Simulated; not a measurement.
# CH7BSi2: single points with varied inputs

Aim: run CH7BSi2 under a spread of inputs, and see what each costs and gives.

Program: an electronic-structure code, Gaussian basis. Level of theory: the settings change from run to run. These are calculated values, not measurements.

## Step 1: The relaxed structure

The geometry comes from an earlier relaxation with PBE0-D4 in a triple-zeta def2 set; it is a stationary point, not always the lowest conformer.

SMILES `[SiH3]B1C[SiH2]1`, 11 atoms, charge 0, spin multiplicity 1.

Atoms are counted from 1 here; the program's logs count them from 0.

Bond lengths: Si1–B2 1.987 Å, Si1–H5 1.490 Å, Si1–H6 1.491 Å, Si1–H7 1.490 Å, B2–C3 1.486 Å, B2–Si4 1.905 Å, C3–Si4 2.032 Å, C3–H8 1.095 Å, C3–H9 1.089 Å, Si4–H10 1.480 Å, Si4–H11 1.487 Å. Angles: B2–Si1–H5 110.5°, B2–Si1–H6 113.8°, B2–Si1–H7 108.9°, H5–Si1–H6 108.2°, H5–Si1–H7 107.4°, H6–Si1–H7 107.9°, Si1–B2–C3 135.0°, Si1–B2–Si4 136.3°, C3–B2–Si4 72.5°, B2–C3–Si4 63.3°, B2–C3–H8 124.8°, B2–C3–H9 122.9°, Si4–C3–H8 85.6°, Si4–C3–H9 139.5°, H8–C3–H9 110.5°, B2–Si4–C3 44.2°, B2–Si4–H10 126.7°, B2–Si4–H11 122.3° and more.

## Step 2: BHLYP/6-31++G**

This run has density fitting with cc-pVTZ-jkfit, D3(BJ) with three-body dispersion.

in.yaml reads:

```yaml
crystal:
  periodic: [false, false, false]
  atoms:
    - {symbol: Si, position_ang: [-0.981551, 1.689564, -0.443701]}
    - {symbol: B, position_ang: [0.281862, 0.287540, 0.176278]}
    - {symbol: C, position_ang: [0.231197, -0.800340, 1.186855]}
    - {symbol: Si, position_ang: [1.121471, -1.243064, -0.585675]}
    - {symbol: H, position_ang: [-1.561148, 1.320344, -1.766283]}
    - {symbol: H, position_ang: [-2.105722, 1.945297, 0.501102]}
    - {symbol: H, position_ang: [-0.234822, 2.966562, -0.624097]}
    - {symbol: H, position_ang: [1.107817, -1.266851, 1.647297]}
    - {symbol: H, position_ang: [-0.670149, -1.047634, 1.745409]}
    - {symbol: H, position_ang: [2.381557, -1.877185, -0.137248]}
    - {symbol: H, position_ang: [0.494986, -2.031234, -1.679334]}
basis:
  gaussian: {orbitals: "6-31++G**", fitting: {mean_field: cc-pVTZ-jkfit}}
hamiltonian: {xc: {name: BHLYP}, dispersion: d3bjatm}
```

The run is started by

```console
dft run in.yaml --threads 2 --pin off --events-out ev --progress --plain --max-ram 4352MiB
```

What it wrote:

```text
Functional definition: BHLYP
  name "BHLYP"
  cite "Becke, J. Chem. Phys. 98, 1372 (1993) doi:10.1063/1.464304"
  cite "Becke, Phys. Rev. A 38, 3098 (1988) doi:10.1103/PhysRevA.38.3098"
  cite "Lee, Yang & Parr, Phys. Rev. B 37, 785 (1988) doi:10.1103/PhysRevB.37.785"
  parameter a = 0.5
  exchange = (1 - a)*b88_x + a*exact_x
  correlation = lyp_c
610 factors; integrals over basis functions are off by at most 1.8e-1 eV
mean field evaluation 1: about -17571.9322 eV, gradient 5.0e1 eV
mean field evaluation 2: about -17569.7860 eV, gradient 5.4e1 eV
mean field evaluation 4: about -17578.5506 eV, gradient 1.3e0 eV
mean field evaluation 8: about -17578.5565 eV, gradient 3.2e-2 eV
mean field -17578.55645679 eV, -646.0000346136 hartree, gradient 3.2e-5 eV, S^2 0.000000; 0 other end points of the search recorded, 0 dependent functions left out
reference -17578.55672060 eV, -646.0000443083 hartree; 23, 23 occupied and 103, 103 virtual orbitals, 610 factors
Total energy: -17578.91120404 eV, -646.0130713346 hartree
```

It took 1.7 s on 2 threads of Arm Neoverse V2, shared host.

## Step 3: PBEsol/def2-mTZVPP

Options: charge +1, multiplicity 2, restricted open-shell orbitals, atoms shaken by 0.08 Å, D3(BJ) dispersion.

in.yaml reads:

```yaml
crystal:
  periodic: [false, false, false]
  atoms:
    - {symbol: Si, position_ang: [-0.963407, 1.743275, -0.558417]}
    - {symbol: B, position_ang: [0.200599, 0.261810, 0.191992]}
    - {symbol: C, position_ang: [0.378260, -0.874944, 1.246685]}
    - {symbol: Si, position_ang: [1.193423, -1.290700, -0.602636]}
    - {symbol: H, position_ang: [-1.505014, 1.274836, -1.830347]}
    - {symbol: H, position_ang: [-2.113802, 2.039232, 0.443974]}
    - {symbol: H, position_ang: [-0.259720, 2.818645, -0.600858]}
    - {symbol: H, position_ang: [1.196133, -1.286632, 1.832588]}
    - {symbol: H, position_ang: [-0.868387, -1.057787, 1.565094]}
    - {symbol: H, position_ang: [2.370168, -2.057578, -0.157587]}
    - {symbol: H, position_ang: [0.552855, -2.053112, -1.543469]}
basis:
  gaussian: {orbitals: def2-mTZVPP}
total_charge: 1
magnetization: {spin_polarized: false, initial_magnetization: 1}
hamiltonian: {xc: {name: PBEsol}, dispersion: d3bj}
output: {forces: true}
```

Launched as before.

What it wrote:

```text
Functional definition: PBEsol
  name "PBEsol"
  cite "Perdew et al., Phys. Rev. Lett. 100, 136406 (2008) doi:10.1103/PhysRevLett.100.136406"
  cite "Perdew, Burke & Ernzerhof, Phys. Rev. Lett. 77, 3865 (1996) doi:10.1103/PhysRevLett.77.3865"
  parent pbesol
  exchange = pbesol_x
  correlation = pbesol_c
1252 factors; their error is unknown
mean field evaluation 1: about -17507.8859 eV, gradient 7.2e1 eV
mean field evaluation 2: about -17459.0464 eV, gradient 1.2e2 eV
mean field evaluation 4: about -17521.3207 eV, gradient 1.5e1 eV
mean field evaluation 8: about -17522.3704 eV, gradient 2.4e-1 eV
mean field evaluation 16: about -17522.3457 eV, gradient 1.3e-3 eV
mean field evaluation 32: about -17520.6875 eV, gradient 2.4e0 eV
mean field -17522.34571316 eV, -643.9343278863 hartree, gradient 2.4e-5 eV, S^2 0.750000; 2 other end points of the search recorded, 0 dependent functions left out
the calculation of the forces begins
reference -17522.34576262 eV, -643.9343297038 hartree; 23, 22 occupied and 104, 105 virtual orbitals, 1252 factors
Total energy: -17522.44809746 eV, -643.9380904397 hartree
Atom 0 at    -0.963407     1.743275    -0.558417 Å, force    -3.594517    -4.204663     1.060950 eV/Å
Atom 1 at     0.200599     0.261810     0.191992 Å, force     0.208185    -1.296065     2.788133 eV/Å
Atom 2 at     0.378260    -0.874944     1.246685 Å, force    -3.677949     2.429857    -1.813425 eV/Å
Atom 3 at     1.193423    -1.290700    -0.602636 Å, force     0.735693    -0.054044     1.570741 eV/Å
Atom 4 at    -1.505014     1.274836    -1.830347 Å, force    -0.136012    -0.154992    -0.587254 eV/Å
Atom 5 at    -2.113802     2.039232     0.443974 Å, force     0.599492    -0.499723    -0.326245 eV/Å
Atom 6 at    -0.259720     2.818645    -0.600858 Å, force     3.402736     4.694441    -0.407326 eV/Å
Atom 7 at     1.196133    -1.286632     1.832588 Å, force     0.002176    -0.076413     0.506401 eV/Å
Atom 8 at    -0.868387    -1.057787     1.565094 Å, force     3.335011    -0.063264    -0.759966 eV/Å
Atom 9 at     2.370168    -2.057578    -0.157587 Å, force     0.557793     0.390261     0.158894 eV/Å
Atom 10 at     0.552855    -2.053112    -1.543469 Å, force    -1.432608    -1.165394    -2.190903 eV/Å
Dipole moment:     0.228630    -0.386688     0.109900 e Å
```

Wall time 3.9 s (2 threads of Arm Neoverse V2, shared host).

Largest force 5.812 eV/Å.

## Step 4: SVWN5/6-31G*

Set apart from the defaults: high accuracy.

in.yaml reads:

```yaml
crystal:
  periodic: [false, false, false]
  atoms:
    - {symbol: Si, position_ang: [-0.981551, 1.689564, -0.443701]}
    - {symbol: B, position_ang: [0.281862, 0.287540, 0.176278]}
    - {symbol: C, position_ang: [0.231197, -0.800340, 1.186855]}
    - {symbol: Si, position_ang: [1.121471, -1.243064, -0.585675]}
    - {symbol: H, position_ang: [-1.561148, 1.320344, -1.766283]}
    - {symbol: H, position_ang: [-2.105722, 1.945297, 0.501102]}
    - {symbol: H, position_ang: [-0.234822, 2.966562, -0.624097]}
    - {symbol: H, position_ang: [1.107817, -1.266851, 1.647297]}
    - {symbol: H, position_ang: [-0.670149, -1.047634, 1.745409]}
    - {symbol: H, position_ang: [2.381557, -1.877185, -0.137248]}
    - {symbol: H, position_ang: [0.494986, -2.031234, -1.679334]}
basis:
  gaussian: {orbitals: "6-31G*"}
hamiltonian: {xc: {name: SVWN5}}
accuracy: high
```

Launched as before.

What it wrote:

```text
Functional definition: SVWN5
  name "SVWN5"
  cite "Dirac, Proc. Camb. Phil. Soc. 26, 376 (1930) doi:10.1017/S0305004100016108"
  cite "Slater, Phys. Rev. 81, 385 (1951) doi:10.1103/PhysRev.81.385"
  cite "Vosko, Wilk & Nusair, Can. J. Phys. 58, 1200 (1980) doi:10.1139/p80-159"
  exchange = slater_x
  correlation = vwn5_c
1909 factors; integrals over basis functions are off by at most 3.7e-9 eV
mean field evaluation 1: about -17489.3951 eV, gradient 5.4e1 eV
mean field evaluation 2: about -17464.6060 eV, gradient 9.7e1 eV
mean field evaluation 4: about -17497.1317 eV, gradient 8.8e0 eV
mean field evaluation 8: about -17497.4315 eV, gradient 1.9e-1 eV
mean field evaluation 16: about -17497.4317 eV, gradient 7.3e-6 eV
mean field -17497.43166098 eV, -643.0187533559 hartree, gradient 4.1e-8 eV, S^2 0.000000; 0 other end points of the search recorded, 0 dependent functions left out
reference -17497.43166503 eV, -643.0187535047 hartree; 23, 23 occupied and 59, 59 virtual orbitals, 1909 factors
Total energy: -17497.43166503 eV, -643.0187535047 hartree
```

Run time: 2 s. Hardware: 2 threads of Arm Neoverse V2, shared host.

## Step 5: rPW86-PBE/def2-SVPD

Set apart from the defaults: multiplicity 3, a point charge of 0.50 e beside it, high accuracy, the search for lower states set to full.

Edit in.yaml of step 4 so:

```diff
@@ -15,4 +15,7 @@
 basis:
-  gaussian: {orbitals: "6-31G*"}
-hamiltonian: {xc: {name: SVWN5}}
+  gaussian: {orbitals: def2-SVPD, point_charges: [{charge: 0.50, position_ang: [6.943, 0.672, 0.464]}]}
+magnetization: {spin_polarized: true, initial_magnetization: 2}
+hamiltonian: {xc: {name: rPW86-PBE}}
 accuracy: high
+scf: {lower_state_search: full}
+output: {forces: true}
```

Same command.

What it wrote:

```text
Functional definition: rPW86-PBE
  name "rPW86-PBE"
  cite "Murray, Lee & Langreth, J. Chem. Theory Comput. 5, 2754 (2009) doi:10.1021/ct900365q"
  cite "Perdew, Burke & Ernzerhof, Phys. Rev. Lett. 77, 3865 (1996) doi:10.1103/PhysRevLett.77.3865"
  parent pbe
  exchange = rpw86_x
  correlation = pbe_c
2874 factors; integrals over basis functions are off by at most 3.7e-9 eV
mean field evaluation 1: about -17581.8198 eV, gradient 4.3e1 eV
mean field evaluation 2: about -17581.8146 eV, gradient 4.3e1 eV
mean field evaluation 4: about -17590.8663 eV, gradient 1.3e1 eV
mean field evaluation 8: about -17592.4861 eV, gradient 8.8e-1 eV
mean field evaluation 16: about -17592.4916 eV, gradient 1.3e-3 eV
mean field evaluation 32: about -17589.3847 eV, gradient 9.6e0 eV
mean field evaluation 64: about -17579.9657 eV, gradient 3.8e1 eV
mean field evaluation 96: about -17592.4946 eV, gradient 2.7e-1 eV
mean field evaluation 128: about -17592.4915 eV, gradient 7.8e-2 eV
mean field evaluation 160: about -17592.4916 eV, gradient 3.9e-3 eV
mean field evaluation 192: about -17592.3522 eV, gradient 4.4e0 eV
mean field -17592.49160332 eV, -646.5121418030 hartree, gradient 4.1e-8 eV, S^2 2.005366; 11 other end points of the search recorded, 0 dependent functions left out
the calculation of the forces begins
reference -17592.49162178 eV, -646.5121424814 hartree; 24, 22 occupied and 120, 122 virtual orbitals, 2874 factors
Total energy: -17592.49162178 eV, -646.5121424814 hartree
Atom 0 at    -0.981551     1.689564    -0.443701 Å, force     0.649884     0.105673    -0.583200 eV/Å
Atom 1 at     0.281862     0.287540     0.176278 Å, force    -0.528766     2.233871     1.426662 eV/Å
Atom 2 at     0.231197    -0.800340     1.186855 Å, force     0.787875    -0.095353     0.309122 eV/Å
Atom 3 at     1.121471    -1.243064    -0.585675 Å, force    -0.594868    -2.032381    -1.379237 eV/Å
Atom 4 at    -1.561148     1.320344    -1.766283 Å, force    -0.176381     0.031883    -0.226788 eV/Å
Atom 5 at    -2.105722     1.945297     0.501102 Å, force    -0.073358    -0.155199     0.307095 eV/Å
Atom 6 at    -0.234822     2.966562    -0.624097 Å, force    -0.028332     0.333679    -0.086174 eV/Å
Atom 7 at     1.107817    -1.266851     1.647297 Å, force     0.249602     0.443340     1.007309 eV/Å
Atom 8 at    -0.670149    -1.047634     1.745409 Å, force    -0.820620    -0.888622    -0.516118 eV/Å
Atom 9 at     2.381557    -1.877185    -0.137248 Å, force     0.602712     0.295680    -0.196489 eV/Å
Atom 10 at     0.494986    -2.031234    -1.679334 Å, force    -0.065022    -0.281622    -0.063502 eV/Å
Dipole moment:     0.009366    -0.355103     0.083795 e Å
```

Run time: 90 s. Hardware: 2 threads of Arm Neoverse V2, shared host; peak memory 1 GiB.

Largest force 2.703 eV/Å, dipole 1.75 D, ⟨S²⟩ 2.005.

## Step 6: HF/pcseg-2

Edit in.yaml of step 5 so:

```diff
@@ -15,7 +15,4 @@
 basis:
-  gaussian: {orbitals: def2-SVPD, point_charges: [{charge: 0.50, position_ang: [6.943, 0.672, 0.464]}]}
-magnetization: {spin_polarized: true, initial_magnetization: 2}
-hamiltonian: {xc: {name: rPW86-PBE}}
-accuracy: high
-scf: {lower_state_search: full}
+  gaussian: {orbitals: pcseg-2}
+hamiltonian: {xc: {name: HF}}
 output: {forces: true}
```

Same command.

What it wrote:

```text
Functional definition: HF
  name "HF"
  cite "Fock, Z. Phys. 61, 126 (1930) doi:10.1007/BF01340294"
  parent pbe
  exchange = exact_x
  correlation = 0
1506 factors; their error is unknown
mean field evaluation 1: about -17531.8961 eV, gradient 3.3e1 eV
mean field evaluation 2: about -17534.7667 eV, gradient 1.7e1 eV
mean field evaluation 4: about -17535.6812 eV, gradient 4.9e-1 eV
mean field evaluation 8: about -17536.0551 eV, gradient 4.0e-1 eV
mean field -17536.05531311 eV, -644.4381463918 hartree, gradient 2.4e-5 eV, S^2 0.000000; 0 other end points of the search recorded, 0 dependent functions left out
the calculation of the forces begins
reference -17536.05531311 eV, -644.4381463918 hartree; 23, 23 occupied and 203, 203 virtual orbitals, 1506 factors
Total energy: -17536.05531311 eV, -644.4381463918 hartree
Atom 0 at    -0.981551     1.689564    -0.443701 Å, force    -0.354500     0.512028    -0.188205 eV/Å
Atom 1 at     0.281862     0.287540     0.176278 Å, force     0.273018    -0.145591     0.059506 eV/Å
Atom 2 at     0.231197    -0.800340     1.186855 Å, force    -0.063640    -0.441135     0.456712 eV/Å
Atom 3 at     1.121471    -1.243064    -0.585675 Å, force     0.093904    -0.451905    -0.021086 eV/Å
Atom 4 at    -1.561148     1.320344    -1.766283 Å, force     0.062011     0.030932     0.182759 eV/Å
Atom 5 at    -2.105722     1.945297     0.501102 Å, force     0.148049    -0.048604    -0.127280 eV/Å
Atom 6 at    -0.234822     2.966562    -0.624097 Å, force    -0.106647    -0.158634     0.033174 eV/Å
Atom 7 at     1.107817    -1.266851     1.647297 Å, force    -0.340558     0.310472    -0.127608 eV/Å
Atom 8 at    -0.670149    -1.047634     1.745409 Å, force     0.328672     0.100607    -0.225529 eV/Å
Atom 9 at     2.381557    -1.877185    -0.137248 Å, force    -0.188539     0.131096    -0.186262 eV/Å
Atom 10 at     0.494986    -2.031234    -1.679334 Å, force     0.148229     0.160735     0.143817 eV/Å
Dipole moment:     0.164796    -0.277710     0.037917 e Å
```

Wall time 3.2 s (2 threads of Arm Neoverse V2, shared host); peak memory 0.58 GiB.

Largest force 0.651 eV/Å, dipole 1.56 D.

## Step 7: BCCD(T)/6-31G*

Edit in.yaml of step 6 so:

```diff
@@ -15,4 +15,4 @@
 basis:
-  gaussian: {orbitals: pcseg-2}
+  gaussian: {orbitals: "6-31G*"}
 hamiltonian: {xc: {name: HF}}
-output: {forces: true}
+correlation: {method: bccd_t}
```

Same command.

What it wrote:

```text
Functional definition: HF
  name "HF"
  cite "Fock, Z. Phys. 61, 126 (1930) doi:10.1007/BF01340294"
  parent pbe
  exchange = exact_x
  correlation = 0
838 factors; integrals over basis functions are off by at most 6.9e-4 eV
mean field evaluation 1: about -17531.7576 eV, gradient 2.4e1 eV
mean field evaluation 2: about -17531.8187 eV, gradient 2.4e1 eV
mean field evaluation 4: about -17533.9876 eV, gradient 3.4e0 eV
mean field evaluation 8: about -17534.0379 eV, gradient 1.4e-1 eV
mean field evaluation 16: about -17533.9611 eV, gradient 3.7e-1 eV
mean field -17534.03805793 eV, -644.3640136309 hartree, gradient 5.0e-6 eV, S^2 0.000000; 0 other end points of the search recorded, 0 dependent functions left out
12 core orbitals not correlated: weight in the atoms' cores, before any rotation towards them, 1.000 or more for the frozen orbitals, at most 0.000 for the correlated occupied ones
reference -17534.03805793 eV, -644.3640136309 hartree; 11, 11 occupied and 59, 59 virtual orbitals, 838 factors
second order -10.09364309 eV of doubles, -0.00000000 eV of singles
cycle   1  -11.06446146 eV  change   -9.7e-1 eV  update   9.8e-2
cycle   2  -11.50709218 eV  change   -4.4e-1 eV  update   3.4e-2
cycle   3  -11.58181660 eV  change   -7.5e-2 eV  update   1.5e-2
cycle   4  -11.57509708 eV  change    6.7e-3 eV  update   5.1e-3
cycle   5  -11.57211992 eV  change    3.0e-3 eV  update   2.3e-3
cycle   6  -11.57128472 eV  change    8.4e-4 eV  update   1.0e-3
cycle   7  -11.57126086 eV  change    2.4e-5 eV  update   4.0e-4
cycle   8  -11.57129841 eV  change   -3.8e-5 eV  update   1.6e-4
cycle   9  -11.57135480 eV  change   -5.6e-5 eV  update   5.6e-5
cycle  10  -11.57132450 eV  change    3.0e-5 eV  update   2.3e-5
cycle  11  -11.57133355 eV  change   -9.0e-6 eV  update   9.7e-6
perturbative correction -0.47682592 eV, -0.0175230295 hartree
Total energy: -17546.08621740 eV, -644.8067753250 hartree
```

Wall time 2.2 s (2 threads of Arm Neoverse V2, shared host); peak memory 0.28 GiB.

## Step 8: wB97M-V/aug-pcseg-2

Set apart from the defaults: unrestricted orbitals.

Edit in.yaml of step 7 so:

```diff
@@ -15,4 +15,5 @@
 basis:
-  gaussian: {orbitals: "6-31G*"}
-hamiltonian: {xc: {name: HF}}
-correlation: {method: bccd_t}
+  gaussian: {orbitals: aug-pcseg-2}
+magnetization: {spin_polarized: true, initial_magnetization: 0}
+hamiltonian: {xc: {name: wB97M-V}}
+output: {forces: true}
```

Same command.

What it wrote:

```text
Functional definition: wB97M-V
  name "wB97M-V"
  cite "Mardirossian & Head-Gordon, J. Chem. Phys. 144, 214110 (2016) doi:10.1063/1.4952647"
  cite "Becke, J. Chem. Phys. 107, 8554 (1997) doi:10.1063/1.475007"
  cite "Vydrov & Van Voorhis, J. Chem. Phys. 133, 244103 (2010) doi:10.1063/1.3521275"
  # Of w^i u^j: cxij and so on, Table III.
  parameter omega = 0.3/bohr
  parameter cx = 0.15
  parameter cx01 = 1.007
  parameter cx10 = 0.259
  parameter css00 = 0.443
  parameter css04 = -1.437
  parameter css10 = -4.535
  parameter css20 = -3.390
  parameter css43 = 4.278
  parameter cos00 = 1.000
  parameter cos10 = 1.358
  parameter cos20 = 2.924
  parameter cos21 = -8.812
  parameter cos60 = -1.390
  parameter cos61 = 9.142
  parameter b = 6.0
  parameter c = 0.01
  gx(w, u) = 1 - cx + cx01*u + cx10*w
  gss(w, u) = css00 + css04*u^4 + css10*w + css20*w^2 + css43*w^4*u^3
  gos(w, u) = cos00 + cos10*w + (cos20 + cos21*u)*w^2 + (cos60 + cos61*u)*w^6
  exchange = spin_sum(e_x_unif_sr(omega)*gx(b97_w, b97_u_x)) + cx*exact_x_sr(omega) + exact_x_lr(omega)
  correlation = spin_sum(e_c_pw_mod_same_spin*gss(b97_w, b97_u_same))
      + integral(e_c_pw_mod_opposite_spin*gos(b97_w_opposite, b97_u_opposite)) + vv10(b, c)
1509 factors; their error is unknown
704 factors; integrals over basis functions are off by at most 3.3e-5 eV
mean field evaluation 1: about -17573.1669 eV, gradient 3.4e1 eV
mean field evaluation 2: about -17573.7755 eV, gradient 3.1e1 eV
mean field evaluation 4: about -17579.1106 eV, gradient 6.8e-1 eV
mean field evaluation 8: about -17579.1455 eV, gradient 2.0e-1 eV
mean field evaluation 16: about -17579.1457 eV, gradient 1.1e-4 eV
mean field -17579.14567391 eV, -646.0216879434 hartree, gradient 5.3e-5 eV, S^2 0.000000; 0 other end points of the search recorded, 0 dependent functions left out
the calculation of the forces begins
reference -17579.14577039 eV, -646.0216914889 hartree; 23, 23 occupied and 330, 330 virtual orbitals, 1509 factors
Total energy: -17579.14577039 eV, -646.0216914889 hartree
Atom 0 at    -0.981551     1.689564    -0.443701 Å, force    -0.091962     0.116928    -0.048122 eV/Å
Atom 1 at     0.281862     0.287540     0.176278 Å, force     0.034162    -0.108137     0.021080 eV/Å
Atom 2 at     0.231197    -0.800340     1.186855 Å, force    -0.060741    -0.021959     0.058705 eV/Å
Atom 3 at     1.121471    -1.243064    -0.585675 Å, force     0.068931    -0.091107    -0.049348 eV/Å
Atom 4 at    -1.561148     1.320344    -1.766283 Å, force     0.064127     0.032585     0.143033 eV/Å
Atom 5 at    -2.105722     1.945297     0.501102 Å, force     0.124531    -0.035466    -0.098755 eV/Å
Atom 6 at    -0.234822     2.966562    -0.624097 Å, force    -0.081157    -0.140266     0.021393 eV/Å
Atom 7 at     1.107817    -1.266851     1.647297 Å, force    -0.085751     0.044357    -0.060930 eV/Å
Atom 8 at    -0.670149    -1.047634     1.745409 Å, force     0.105158     0.049126    -0.058465 eV/Å
Atom 9 at     2.381557    -1.877185    -0.137248 Å, force    -0.144709     0.074238    -0.060949 eV/Å
Atom 10 at     0.494986    -2.031234    -1.679334 Å, force     0.067410     0.079703     0.132358 eV/Å
Dipole moment:     0.150334    -0.279829     0.070619 e Å
```

It took 63 s on 2 threads of Arm Neoverse V2, shared host; peak memory 1.7 GiB.

Largest force 0.174 eV/Å, dipole 1.56 D, ⟨S²⟩ 0.000.

(Part 1 of 2 ends here.)
